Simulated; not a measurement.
# Ta5As4: convergence and cost, part 2 of 2

This session on Ta5As4 sets out to make a base run at the listed cell, then relax the cell with several choices of functional.

DFT PBE, scalar-relativistic, plane waves, PAW for the base; runs at other levels say so in their headings and inputs. Earlier steps stand in the parts before.

## 4. Relaxation, functional: LDA

input.yaml

```yaml
crystal:
  lattice:
    - [-4.89875, 4.89875, 1.7148]
    - [4.89875, -4.89875, 1.7148]
    - [4.89875, 4.89875, -1.7148]
  atoms:
    - { symbol: Ta, position: [0.0, 0.0, 0.0] }
    - { symbol: Ta, position: [0.6318, 0.305, 0.9368] }
    - { symbol: Ta, position: [0.695, 0.6318, 0.3268] }
    - { symbol: Ta, position: [0.3682, 0.695, 0.0632] }
    - { symbol: Ta, position: [0.305, 0.3682, 0.6732] }
    - { symbol: As, position: [0.716, 0.0518, 0.7678] }
    - { symbol: As, position: [0.9482, 0.716, 0.6642] }
    - { symbol: As, position: [0.284, 0.9482, 0.2322] }
    - { symbol: As, position: [0.0518, 0.284, 0.3358] }
basis:
  ecutwfc: 420
kpoints:
  mp_grid: { grid: [12, 12, 12] }
hamiltonian:
  xc: lda
scf:
  occupations: { method: gaussian, width: 0.1 }
output:
  forces: true
  stress: true
  eigenvalues: true
relax:
  adjacent_minimum: "off"
  f_tol: 0.01
  max_steps: 60
  cell: { stress_tol: 0.05 }
```

Started as:

```sh
dft run input.yaml --threads 2 --pin off --max-ram 5120MiB --backend cpu --events-out ev --progress --plain --runs-dir out
```

The log of the run:

```text
Warning: RAYON_NUM_THREADS=2 ignored (pool sized by the plan → 2); use --threads N
basis.fft_grid_basis auto: the FFT boxes are laid along the combinations [[1, 1, 0], [0, 1, 0], [0, 0, 1]] of the cell's own vectors, 3.430, 7.137 and 7.137 Å long. The dense box has 24×48×48 points. Along the cell's own vectors, as sized, it would have 48×48×48, 2.00 times as many. Of the 8 symmetry operations that the crystal satisfies within crystal.symmetry.tolerance (time reversal apart; of a slab, those that keep its plane) the dense box along the cell's own vectors carries 8, and the one as laid loses 6 of those. basis.fft_grid_basis: typed keeps the cell's own vectors: state it where this run's energies or levels are differenced outside the engine with another run's, or held beside a run that keeps those vectors.
Engine: dft, x86_64-unknown-linux-gnu
Pseudopotentials: kind: paw
Pseudopotential: Ta, paw, valence charge 13, recommended cutoff 420 eV (normal), Ta.paw
Pseudopotential: As, paw, valence charge 15, recommended cutoff 420 eV (normal), As.paw
Functional definition: SPW92
  exchange = slater_x
  correlation = pw_c
Crystal: 9 atoms, lattice volume = 164.605 Å³
Basis set: ecut = 420 eV, 3217 PW (Γ), FFT grids on a1+a2, a2, a3
Bands: 75, of which v1, the nominal top of the filled ones, is band 63 counted from 1 (62 counted from 0)
Symmetry: 8 space group operations
Space group: I4/m (ITA 87), of the structure as read, at distance tolerance 5.5e-5 Å
k-points: 242 of 1728
Non-local potential: Ta, projectors of the file, l = 0: 3, l = 1: 2, l = 2: 2, l = 3: 1
Non-local potential: As, projectors of the file, l = 0: 2, l = 1: 2, l = 2: 3, l = 3: 1
PAW form: soft (Blöchl's): semilocal exchange-correlation on the pseudo side does not see the compensation charge
PAW frozen core: Ta, regenerated for the run's functional, and the local potential with it (the file was generated under x = pbe(κ = 0.804, μ = 0.2195149727645171), c = pbe(β = 0.06672455060314922))
PAW frozen core: As, regenerated for the run's functional, and the local potential with it (the file was generated under x = pbe(κ = 0.804, μ = 0.2195149727645171), c = pbe(β = 0.06672455060314922))
PAW one-centre angular grid: Ta, 590 points (default); XC on 64 Gauss nodes
PAW one-centre angular grid: As, 590 points (default); XC on 64 Gauss nodes
Initial density: superposition of atomic densities (neutral atoms: chi_scale 0, normalization atom), corrected by the library's trained network
Initial wavefunctions: pseudopotential atomic-orbital guess
Functional: x = slater, c = lda
SCF iter   1: F=—  HF=-67512.797114 eV  |F-HF|=—  |Δ(HF+E_count)|=         —  Δρ=5.12e-3  dr2=2.66e-2  ethr=1.77e-3  ⟨swp⟩=5.8  Hψ=66259  notcnv=0  defer=1
preconditioner: auto → LDOS  [metal: Δε(μ)=0.004 eV  Ē_g=6.857 eV  σ=0.100 eV  W_gap=0.02  n_scr=48 (ndim 8)  ℏωp=19.4 eV  f_vac=0.026  D(μ)=3.01/eV (n_scr^D=12)  β→1.0]
SCF iter   2: F=—  HF=-67512.790509 eV  |F-HF|=—  |Δ(HF+E_count)|=   6.60e-3  Δρ=1.10e-3  dr2=3.93e-3  ethr=2.13e-5  ⟨swp⟩=2.0  Hψ=35001  notcnv=0  defer=1
SCF iter   3: F=—  HF=-67512.789462 eV  |F-HF|=—  |Δ(HF+E_count)|=   1.05e-3  Δρ=5.78e-4  dr2=1.80e-3  ethr=3.14e-6  ⟨swp⟩=2.0  Hψ=30752  notcnv=0  defer=1
SCF iter   4: F=—  HF=-67512.789001 eV  |F-HF|=—  |Δ(HF+E_count)|=   4.61e-4  Δρ=1.59e-4  dr2=9.35e-5  ethr=1.44e-6  ⟨swp⟩=2.0  Hψ=21537  notcnv=0  defer=1
SCF iter   5: F=—  HF=-67512.788971 eV  |F-HF|=—  |Δ(HF+E_count)|=   3.06e-5  Δρ=2.99e-5  dr2=4.67e-6  ethr=7.48e-8  ⟨swp⟩=2.0  Hψ=30709  notcnv=0  defer=1
SCF iter   6: F=—  HF=-67512.788970 eV  |F-HF|=—  |Δ(HF+E_count)|=   9.22e-7  Δρ=7.37e-6  dr2=1.05e-7  ethr=3.73e-9  ⟨swp⟩=2.0  Hψ=22035  notcnv=0  defer=1
SCF iter   7: F=-67512.788970 eV  HF=-67512.788970 eV  |F-HF|=5.57e-9  |Δ(HF+E_count)|=   2.02e-9  Δρ=1.65e-6  dr2=4.82e-9  ethr=8.00e-11  ⟨swp⟩=9.1  Hψ=70003  notcnv=0
SCF 1 converged in 7 iterations: F = -67512.788970 eV  dr2 = 4.82e-9
relax step   1: F+E_penalty+E_count = -67512.78896983 eV  Δ(F+E_penalty+E_count) = +0.000e0 eV  max|allowed force component| = 1.980e-1 eV/Å  Δτ_max = 0.0000 Å  P = -5.262 GPa  Ω = 164.605 Å³  (7 SCF iters, dr2 threshold 1.00e-7 eV, accepted)
Crystal: 9 atoms, lattice volume = 146.653 Å³
Basis set: ecut = 420 eV, 2893 PW (Γ), FFT grids on a1+a2, a2, a3
Initial density: handed on by an earlier stage of this run
Initial wavefunctions: those handed on with the density
SCF iter   1: F=—  HF=-67513.002598 eV  |F-HF|=—  |Δ(HF+E_count)|=         —  Δρ=2.17e-2  dr2=4.48e0  ethr=3.10e-3  ⟨swp⟩=8.5  Hψ=66350  notcnv=0  defer=8
preconditioner: auto → Kerker (q_TF=auto, 2.657 Å⁻¹)  [metal: Δε(μ)=0.004 eV  Ē_g=7.279 eV  σ=0.100 eV  W_gap=0.03  n_scr=48 (ndim 8)  ℏωp=20.6 eV  f_vac=0.000  D(μ)=2.43/eV (n_scr^D=8)]
SCF iter   2: F=—  HF=-67512.569131 eV  |F-HF|=—  |Δ(HF+E_count)|=   4.33e-1  Δρ=1.13e-2  dr2=1.50e0  ethr=3.10e-3  ⟨swp⟩=2.0  Hψ=22609  notcnv=0  defer=1054
SCF iter   3: F=—  HF=-67512.337780 eV  |F-HF|=—  |Δ(HF+E_count)|=   2.31e-1  Δρ=3.69e-3  dr2=1.30e-1  ethr=1.20e-3  ⟨swp⟩=2.2  Hψ=22830  notcnv=0  defer=1282
SCF iter   4: F=—  HF=-67512.314619 eV  |F-HF|=—  |Δ(HF+E_count)|=   2.32e-2  Δρ=2.07e-3  dr2=1.62e-2  ethr=1.04e-4  ⟨swp⟩=2.0  Hψ=34078  notcnv=0  defer=1274
SCF iter   5: F=—  HF=-67512.308479 eV  |F-HF|=—  |Δ(HF+E_count)|=   6.14e-3  Δρ=9.26e-4  dr2=3.16e-3  ethr=1.30e-5  ⟨swp⟩=2.0  Hψ=31411  notcnv=0  defer=1255
SCF iter   6: F=—  HF=-67512.307581 eV  |F-HF|=—  |Δ(HF+E_count)|=   8.98e-4  Δρ=3.58e-4  dr2=3.62e-4  ethr=2.52e-6  ⟨swp⟩=2.0  Hψ=21996  notcnv=0  defer=1255
SCF iter   7: F=—  HF=-67512.307512 eV  |F-HF|=—  |Δ(HF+E_count)|=   6.89e-5  Δρ=1.05e-4  dr2=3.17e-5  ethr=2.89e-7  ⟨swp⟩=2.0  Hψ=22978  notcnv=0  defer=1255
SCF iter   8: F=—  HF=-67512.307507 eV  |F-HF|=—  |Δ(HF+E_count)|=   5.11e-6  Δρ=2.91e-5  dr2=1.48e-6  ethr=2.54e-8  ⟨swp⟩=2.0  Hψ=21881  notcnv=0  defer=1255
SCF iter   9: F=-67512.307507 eV  HF=-67512.307507 eV  |F-HF|=1.64e-8  |Δ(HF+E_count)|=   1.25e-7  Δρ=6.48e-6  dr2=7.01e-8  ethr=7.20e-10  ⟨swp⟩=11.5  Hψ=75539  notcnv=0
SCF 2 converged in 9 iterations: F = -67512.307507 eV  dr2 = 7.01e-8
relax step   2: F+E_penalty+E_count = -67512.30750688 eV  Δ(F+E_penalty+E_count) = +4.815e-1 eV  max|allowed force component| = 1.024e0 eV/Å  Δτ_max = 0.0961 Å  P = +14.816 GPa  Ω = 146.653 Å³  energy of the carried Pulay correction = +4.788e-3 eV  (9 SCF iters, dr2 threshold 9.00e-7 eV, rejected (line search))
Crystal: 9 atoms, lattice volume = 159.781 Å³
Basis set: ecut = 420 eV, 3121 PW (Γ), FFT grids on a1+a2, a2, a3
iter 1 solved again at ethr=2.53e-3 eV; its pass at ethr=3.10e-3 eV (dr2=3.16e0 eV) is discarded
SCF iter   1: F=—  HF=-67513.359547 eV  |F-HF|=—  |Δ(HF+E_count)|=         —  Δρ=1.72e-2  dr2=3.18e0  ethr=2.53e-3  ⟨swp⟩=1.0  Hψ=84139  notcnv=0
preconditioner: auto → LDOS  [metal: Δε(μ)=0.009 eV  Ē_g=7.121 eV  σ=0.100 eV  W_gap=0.05  n_scr=48 (ndim 8)  ℏωp=19.7 eV  f_vac=0.024  D(μ)=2.86/eV (n_scr^D=8)  β→1.0]
SCF iter   2: F=—  HF=-67513.806953 eV  |F-HF|=—  |Δ(HF+E_count)|=   4.47e-1  Δρ=2.37e-2  dr2=5.78e0  ethr=2.53e-3  ⟨swp⟩=4.7  Hψ=51999  notcnv=0  defer=600
SCF iter   3: F=—  HF=-67512.975486 eV  |F-HF|=—  |Δ(HF+E_count)|=   8.31e-1  Δρ=7.64e-3  dr2=5.89e-1  ethr=2.53e-3  ⟨swp⟩=2.4  Hψ=24623  notcnv=0  defer=1269
SCF iter   4: F=—  HF=-67512.882804 eV  |F-HF|=—  |Δ(HF+E_count)|=   9.27e-2  Δρ=6.02e-4  dr2=1.66e-3  ethr=4.71e-4  ⟨swp⟩=2.2  Hψ=24088  notcnv=0  defer=1309
SCF iter   5: F=—  HF=-67512.882749 eV  |F-HF|=—  |Δ(HF+E_count)|=   5.55e-5  Δρ=1.79e-4  dr2=1.01e-4  ethr=1.32e-6  ⟨swp⟩=2.9  Hψ=31398  notcnv=0  defer=1304
SCF iter   6: F=—  HF=-67512.882738 eV  |F-HF|=—  |Δ(HF+E_count)|=   1.08e-5  Δρ=3.85e-5  dr2=2.86e-6  ethr=8.07e-8  ⟨swp⟩=2.0  Hψ=23460  notcnv=0  defer=1304
SCF iter   7: F=—  HF=-67512.882738 eV  |F-HF|=—  |Δ(HF+E_count)|=   1.74e-7  Δρ=9.36e-6  dr2=2.08e-7  ethr=2.28e-9  ⟨swp⟩=2.3  Hψ=28984  notcnv=0  defer=1304
SCF iter   8: F=—  HF=-67512.882738 eV  |F-HF|=—  |Δ(HF+E_count)|=   6.54e-8  Δρ=1.82e-6  dr2=5.12e-9  ethr=1.66e-10  ⟨swp⟩=2.0  Hψ=30649  notcnv=0  defer=1304
SCF iter   9: F=—  HF=-67512.882738 eV  |F-HF|=—  |Δ(HF+E_count)|=  1.75e-10  Δρ=4.39e-7  dr2=2.97e-10  ethr=4.10e-12  ⟨swp⟩=2.0  Hψ=30807  notcnv=0  defer=1304
SCF iter  10: F=-67512.882738 eV  HF=-67512.882738 eV  |F-HF|=2.91e-11  |Δ(HF+E_count)|=  2.91e-11  Δρ=9.45e-8  dr2=1.09e-11  ethr=1.00e-12  ⟨swp⟩=12.4  Hψ=86330  notcnv=0
SCF 3 converged in 10 iterations: F = -67512.882738 eV  dr2 = 1.09e-11
relax step   3: F+E_penalty+E_count = -67512.88273800 eV  Δ(F+E_penalty+E_count) = -9.377e-2 eV  max|allowed force component| = 2.143e-2 eV/Å  Δτ_max = 0.0204 Å  P = -0.846 GPa  Ω = 159.781 Å³  energy of the carried Pulay correction = +1.235e-3 eV  (10 SCF iters, accepted)
[... 9 lines left out ...]
relax step   4: F+E_penalty+E_count = -67512.88489669 eV  Δ(F+E_penalty+E_count) = -2.159e-3 eV  max|allowed force component| = 4.710e-2 eV/Å  Δτ_max = 0.0064 Å  P = +0.056 GPa  Ω = 158.961 Å³  energy of the carried Pulay correction = +1.448e-3 eV  (5 SCF iters, dr2 threshold 9.00e-7 eV, accepted)
[... 9 lines left out ...]
relax step   5: F+E_penalty+E_count = -67512.88537490 eV  Δ(F+E_penalty+E_count) = -4.782e-4 eV  max|allowed force component| = 2.813e-3 eV/Å  Δτ_max = 0.0035 Å  P = +0.005 GPa  Ω = 158.972 Å³  energy of the carried Pulay correction = +1.445e-3 eV  (5 SCF iters, dr2 threshold 1.39e-7 eV, accepted)
Initial wavefunctions: pseudopotential atomic-orbital guess (no wavefunctions were taken with the density)
iter 1 solved again at ethr=2.03e-8 eV; its pass at ethr=3.10e-3 eV (dr2=2.54e-5 eV) is discarded
SCF iter   1: F=—  HF=-67512.884087 eV  |F-HF|=—  |Δ(HF+E_count)|=         —  Δρ=3.66e-5  dr2=3.14e-7  ethr=2.03e-8  ⟨swp⟩=4.0  Hψ=124376  notcnv=0
preconditioner: auto → LDOS  [metal: Δε(μ)=0.002 eV  Ē_g=7.039 eV  σ=0.100 eV  W_gap=0.01  n_scr=48 (ndim 8)  ℏωp=19.8 eV  f_vac=0.020  D(μ)=2.77/eV (n_scr^D=8)  β→1.0]
SCF iter   2: F=—  HF=-67512.884087 eV  |F-HF|=—  |Δ(HF+E_count)|=   3.03e-7  Δρ=8.12e-6  dr2=1.57e-7  ethr=2.51e-10  ⟨swp⟩=2.0  Hψ=32494  notcnv=0
SCF iter   3: F=—  HF=-67512.884087 eV  |F-HF|=—  |Δ(HF+E_count)|=   3.71e-7  Δρ=3.86e-6  dr2=4.47e-8  ethr=1.26e-10  ⟨swp⟩=2.0  Hψ=32102  notcnv=0
SCF iter   4: F=—  HF=-67512.884087 eV  |F-HF|=—  |Δ(HF+E_count)|=   2.12e-8  Δρ=7.18e-7  dr2=1.18e-9  ethr=3.58e-11  ⟨swp⟩=2.0  Hψ=32082  notcnv=0
SCF iter   5: F=—  HF=-67512.884087 eV  |F-HF|=—  |Δ(HF+E_count)|=   1.00e-9  Δρ=2.21e-7  dr2=1.64e-10  ethr=1.00e-12  ⟨swp⟩=2.0  Hψ=32089  notcnv=0
SCF iter   6: F=-67512.884087 eV  HF=-67512.884087 eV  |F-HF|=2.91e-11  |Δ(HF+E_count)|=  1.46e-11  Δρ=5.40e-8  dr2=4.03e-12  ethr=1.00e-12  ⟨swp⟩=4.7  Hψ=56579  notcnv=0
SCF 6 converged in 6 iterations: F = -67512.884087 eV  dr2 = 4.03e-12
relax step   6: F+E_penalty+E_count = -67512.88408681 eV  Δ(F+E_penalty+E_count) = +1.288e-3 eV  max|allowed force component| = 2.879e-3 eV/Å  Δτ_max = 0.0000 Å  P = -0.003 GPa  Ω = 158.972 Å³  stress off target by 1.04e-2 GPa  SCF on the basis re-selected at this cell (its energy is not comparable with the rows above)  (6 SCF iters)
basis re-selected at this cell: Δ(F+E_penalty+E_count) = +1.288e-3 eV, ΔP = -0.008 GPa vs the last step (what re-selecting the basis moved, of the pressure what is left beyond the Pulay correction that the steps carried, after the strain that the cell walked since its last selection, with what the two solves' SCF thresholds leave and, on support functions, any second-order correction that the steps lacked; it is no measure of the basis error at this ecutwfc). This SCF's stress stands 1.04e-2 GPa from its target on what of the cell is left free (relax.cell.stress_tol is 5.00e-2 GPa) and its largest allowed force component is 2.88e-3 eV/Å (relax.f_tol is 1.00e-2 eV/Å): within both
SCF converged after 6 iterations
Free energy (F): -67512.884087 eV
Harris-Foulkes:  -67512.884087 eV  (|F-HF|=2.91e-11)
Internal energy: -67512.870234 eV  (E = F + TS)
E sigma→0 (E₀):  -67512.877160 eV
Entropy (-TS):   -0.013853 eV (-1.539 meV/atom)
Fermi energy:    16.381993 eV
--- Per-component energies (eV) ---
  E_band       = -1280.351121
  E_kinetic    = 2266.584443
  E_local      = -9388.654966  (includes V_loc(G=0)·N_el)
  E_nonlocal   = -2555.235168
  E_hartree    = 4719.495666
  E_xc         = -1409.883979
  E_vxc        = -1351.536357  (∫ρ·V_xc dr)
  E_paw        = -47764.287037  (= ΣΔE_a)
  E_vpaw       = 309.498916  (= ΣTr[D̂ρ^β])
  E_aug_tail   = 0.000744  (compensation charges beyond the density's cutoff)
  E_ewald      = -13390.485370
  E_core_change = 9.595434  (= ΣΔE_core)
  E_smearing   = -0.013853  (= −TS)
  E_closure    = 0.000000  (closes the sum)
  Σ components = -67512.884087   (vs F -67512.884087, Δ=0.00e0)
--- Forces (eV/Å), atoms counted from 1 ---
  atom   1  Ta     0.00000000    -0.00000000     0.00000000
  atom   2  Ta     0.00080612     0.00030354     0.00000000
  atom   3  Ta     0.00030354    -0.00080612     0.00000000
  atom   4  Ta    -0.00080612    -0.00030354     0.00000000
  atom   5  Ta    -0.00030354     0.00080612    -0.00000000
  atom   6  As    -0.00110940    -0.00287928     0.00000000
  atom   7  As    -0.00287928     0.00110940    -0.00000000
  atom   8  As     0.00110940     0.00287928    -0.00000000
  atom   9  As     0.00287928    -0.00110940     0.00000000
  max |Σ_I F_I| component: 1.50e-17 eV/Å
--- Stress (GPa, compression-positive) ---
        0.000770       0.000000      -0.000000
       -0.000000       0.000770       0.000000
       -0.000000       0.000000      -0.010356
  P = ⅓ Tr σ = -0.0029 GPa (-0.029 kbar)
--- Band table (eV; the first three rows and the last of 242) ---
  k-point 0: bands = ["-51.3154", "-51.2967", "-51.2793", "-51.2793", "-50.8826", "-19.2116", "-19.2076", "-19.2072", "-19.2067", "-19.2067", "-19.2063", "-19.2063", "-19.2036", "-19.1887", "-19.1861", "-19.1792", "-19.1792", "-19.1789", "-19.1789", "-19.1767", "-19.1743", "-19.1714", "-19.1621", "-19.1598", "-19.1598", "-18.1061", "-18.1061", "-18.0865", "-18.0003", "-17.8533", "-17.8533", "-17.8449", "-17.8305", "-17.8305", "-17.8299", "-17.7855", "-17.7127", "-17.2330", "-17.2330", "-17.1766", "3.0242", "4.7041", "4.7041", "5.4235", "9.3993", "10.1297", "10.8327", "10.8327", "12.3977", "13.5122", "13.5890", "13.7086", "13.7086", "14.2227", "14.2281", "14.2281", "15.0680", "15.0996", "15.0996", "15.4794", "15.8835", "15.8835", "16.1024", "16.9662", "17.7366", "17.8472", "18.4686", "19.2644", "19.2644", "19.5253", "19.5900", "19.6355", "19.6355", "19.8807", "20.1357"]
  k-point 1: bands = ["-51.3152", "-51.2970", "-51.2793", "-51.2793", "-50.8826", "-19.2117", "-19.2079", "-19.2073", "-19.2067", "-19.2066", "-19.2066", "-19.2061", "-19.2035", "-19.1886", "-19.1862", "-19.1797", "-19.1792", "-19.1792", "-19.1792", "-19.1759", "-19.1740", "-19.1713", "-19.1624", "-19.1598", "-19.1597", "-18.1216", "-18.1049", "-18.0766", "-17.9965", "-17.8632", "-17.8576", "-17.8534", "-17.8305", "-17.8290", "-17.8168", "-17.7711", "-17.7132", "-17.2377", "-17.2330", "-17.1771", "3.0454", "4.6599", "4.7159", "5.4154", "9.4296", "10.1260", "10.8052", "10.9017", "12.3877", "13.4136", "13.5913", "13.6933", "13.7987", "14.2130", "14.2381", "14.2506", "14.8672", "15.0372", "15.2257", "15.6083", "15.8035", "15.9046", "16.1895", "16.9854", "17.7321", "17.8183", "18.3840", "19.1761", "19.1856", "19.2453", "19.4656", "19.6337", "19.8022", "19.8975", "20.2210"]
  k-point 2: bands = ["-51.3143", "-51.2977", "-51.2794", "-51.2793", "-50.8825", "-19.2121", "-19.2084", "-19.2075", "-19.2071", "-19.2068", "-19.2066", "-19.2056", "-19.2033", "-19.1884", "-19.1863", "-19.1809", "-19.1799", "-19.1791", "-19.1791", "-19.1745", "-19.1731", "-19.1710", "-19.1629", "-19.1597", "-19.1594", "-18.1453", "-18.1017", "-18.0674", "-17.9869", "-17.8806", "-17.8737", "-17.8534", "-17.8306", "-17.8284", "-17.7979", "-17.7392", "-17.7145", "-17.2511", "-17.2330", "-17.1786", "3.1080", "4.5380", "4.7507", "5.3875", "9.5101", "10.1372", "10.7277", "11.0816", "12.3663", "13.2407", "13.6015", "13.6588", "13.9422", "14.1687", "14.2213", "14.3117", "14.6503", "14.9510", "15.3326", "15.6852", "15.8208", "15.9695", "16.3241", "17.0516", "17.7149", "17.7453", "18.1681", "18.6783", "19.0562", "19.2064", "19.3261", "19.6434", "19.8795", "19.9045", "20.2501"]
  k-point 241: bands = ["-51.3023", "-51.3023", "-51.2927", "-51.2737", "-50.8821", "-19.2142", "-19.2142", "-19.2103", "-19.2064", "-19.2063", "-19.2063", "-19.2063", "-19.2027", "-19.1875", "-19.1867", "-19.1867", "-19.1826", "-19.1742", "-19.1742", "-19.1718", "-19.1689", "-19.1689", "-19.1669", "-19.1605", "-19.1580", "-18.1845", "-18.1845", "-18.0552", "-17.9397", "-17.9186", "-17.9074", "-17.9074", "-17.8038", "-17.7297", "-17.7297", "-17.7014", "-17.5850", "-17.3216", "-17.3216", "-17.1932", "4.1950", "4.1950", "4.3770", "4.4809", "10.1841", "10.6350", "11.4528", "11.6760", "11.6760", "12.6384", "13.2715", "13.2715", "13.8933", "13.9831", "14.0587", "14.0587", "14.6760", "15.3256", "15.3256", "16.0678", "16.0778", "16.4154", "16.7623", "16.7623", "17.5546", "17.6556", "17.6556", "17.7380", "17.9808", "18.1271", "18.9747", "19.1813", "19.1813", "19.2307", "20.5569"]
--- Relaxed structure (5 steps of the walk, 4 accepted, 1 SCFs on fresh bases) ---
  F+E_penalty+E_count = -67512.88408681 eV   max|allowed force component| = 2.879e-3 eV/Å   (the final SCF, on the basis selected at the relaxed cell)
  cell:  # Å, volume = 158.9722 Å³
    - [-4.859013033361234, 4.859013033361234, 1.6833139795146195]
    - [4.859013033361234, -4.859013033361234, 1.6833139795146195]
    - [4.859013033361234, 4.859013033361234, -1.6833139795146195]
  atoms:
    - { symbol: Ta, position: [3.4427899214191964e-20, -7.377406974469688e-21, 2.7050492239722275e-20] }
    - { symbol: Ta, position: [0.6317695149393356, 0.3056803638637018, 0.9374498788030372] }
    - { symbol: Ta, position: [0.6943196361362981, 0.6317695149393356, 0.32608915107563385] }
    - { symbol: Ta, position: [0.3682304850606644, 0.6943196361362982, 0.0625501211969626] }
    - { symbol: Ta, position: [0.30568036386370173, 0.3682304850606643, 0.673910848924366] }
    - { symbol: As, position: [0.7136661692146414, 0.051769448785701944, 0.7654356180003435] }
    - { symbol: As, position: [0.9482305512142978, 0.7136661692146413, 0.6618967204289394] }
    - { symbol: As, position: [0.28633383078535846, 0.9482305512142979, 0.23456438199965648] }
    - { symbol: As, position: [0.05176944878570197, 0.28633383078535846, 0.3381032795710605] }
```

Wall time 18 min (2 threads of Intel Xeon at 2.50GHz (Skylake/Cascade Lake), shared host); peak memory 2 GiB.

Step by step:

| step | energy from step 1 (eV/cell) | largest force component (eV/Å) | pressure (GPa) | volume (Å³) |
| --- | --- | --- | --- | --- |
| 1 | 0.0000 | 0.1980 | -5.26 | 164.61 |
| 2 | 0.4815 | 1.0237 | 14.82 | 146.65 |
| 3 | -0.0938 | 0.0214 | -0.85 | 159.78 |
| 4 | -0.0959 | 0.0471 | 0.06 | 158.96 |
| 5 | -0.0964 | 0.0028 | 0.00 | 158.97 |
| 6 | -0.0951 | 0.0029 | 0.00 | 158.97 |

Step 1 is the start. Step 6 repeats the geometry before it on a plane-wave basis chosen anew for that cell, so its energy need not be comparable with the rows above. Step 2 was tried and not accepted.

Lengths and angles in the start's conventional setting:

|  | before | after | change |
| --- | --- | --- | --- |
| a (Å) | 9.797 | 9.718 | -0.8 % |
| b (Å) | 9.797 | 9.718 | -0.8 % |
| c (Å) | 3.430 | 3.367 | -1.8 % |
| volume (Å³/atom) | 18.29 | 17.66 | -3.4 % |
| shortest distance (Å) | 2.614 | 2.593 | -0.8 % |
| space group (0.01 Å) | I4/m | I4/m | same |

Forces and stress were held to the start's 8 operations: a distortion of lower symmetry was not tested.

Read-out: -7501.4308 eV/atom at zero smearing, volume 17.66 Å³/atom and no gap on the mesh.

Stopped at the time limit and not shown: PBEsol.

## 5. Outcome

This closing draws on all 2 parts.

| quantity | value |
| --- | --- |
| base run | pressure 4.3 GPa, largest force 0.26 eV/Å, no gap on the mesh |
| functional of a full relaxation: LDA | volume 17.66 Å³/atom, no gap on the mesh |

**Reading.** The runs that ended are listed; they are too few to show a trend. The runs treat Ta without spin-orbit coupling.
